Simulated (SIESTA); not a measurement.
Si:

```xyz
2
Lattice="-2.3714 2.3714 1.3293 2.3714 -2.3714 1.3293 2.3714 2.3714 -1.3293" Properties=species:S:1:pos:R:3 pbc="T T T"
Si    0.0000    0.0000    1.3293
Si    2.3714    0.0000    0.6646
```

This isn't the form of Si at room conditions, which is diamond.

| Item | Value |
| --- | --- |
| Program | SIESTA 5.4.2 |
| Task | single point |
| Functional | PBE |
| Potentials or basis | PseudoDojo 0.4 standard (PBE files) |
| Basis | DZP (energy shift 0.002 Ry) |
| Grid cutoff | 500 Ry |
| Energy shift | 0.002 Ry |
| k mesh | 11 × 11 × 11 |
| Occupations | fermi-dirac, width 0.05 eV |
| Spin | no spin polarisation |

On this cell: pressure 4.1 GPa; largest force under 0.003 eV/Å; band gap on the k mesh none (metal or under the smearing width).

The same run follows on a disturbed copy (atoms moved at random, drawn with an rms of 0.05 Å):

```xyz
2
Lattice="-2.3714 2.3714 1.3293 2.3714 -2.3714 1.3293 2.3714 2.3714 -1.3293" Properties=species:S:1:pos:R:3 pbc="T T T"
Si   -0.0111   -0.0319    1.3488
Si    2.3673   -0.0200    0.6909
```

Task: What does the disturbed cell give?

Result: The energy (extrapolated to zero smearing) moves by +0.3 meV/atom; pressure 4.1 GPa; largest force 0.086 eV/Å; band gap on the k mesh none (metal or under the smearing width).

Forces in eV/Å, atoms in the order of the input:
```
Si   0.045  0.073  0.005
Si  -0.045 -0.073 -0.005
```

Stress tensor (GPa, compression positive):
```
 5.05 -0.02  0.03
-0.02  4.82 -0.05
 0.03 -0.05  2.43
```

Caveats: the basis of atomic orbitals isn't converged, which shifts pressures, moduli and gaps.

Of two timed runs behind this (PBE single point; inputs of 2 atoms), the shorter took 72 s of wall time and the longer 82 s, on one thread of Arm Neoverse V2. Launch command of the longer: `siesta Si.fdf > Si.out 2>&1`. The hosts were shared with other jobs.
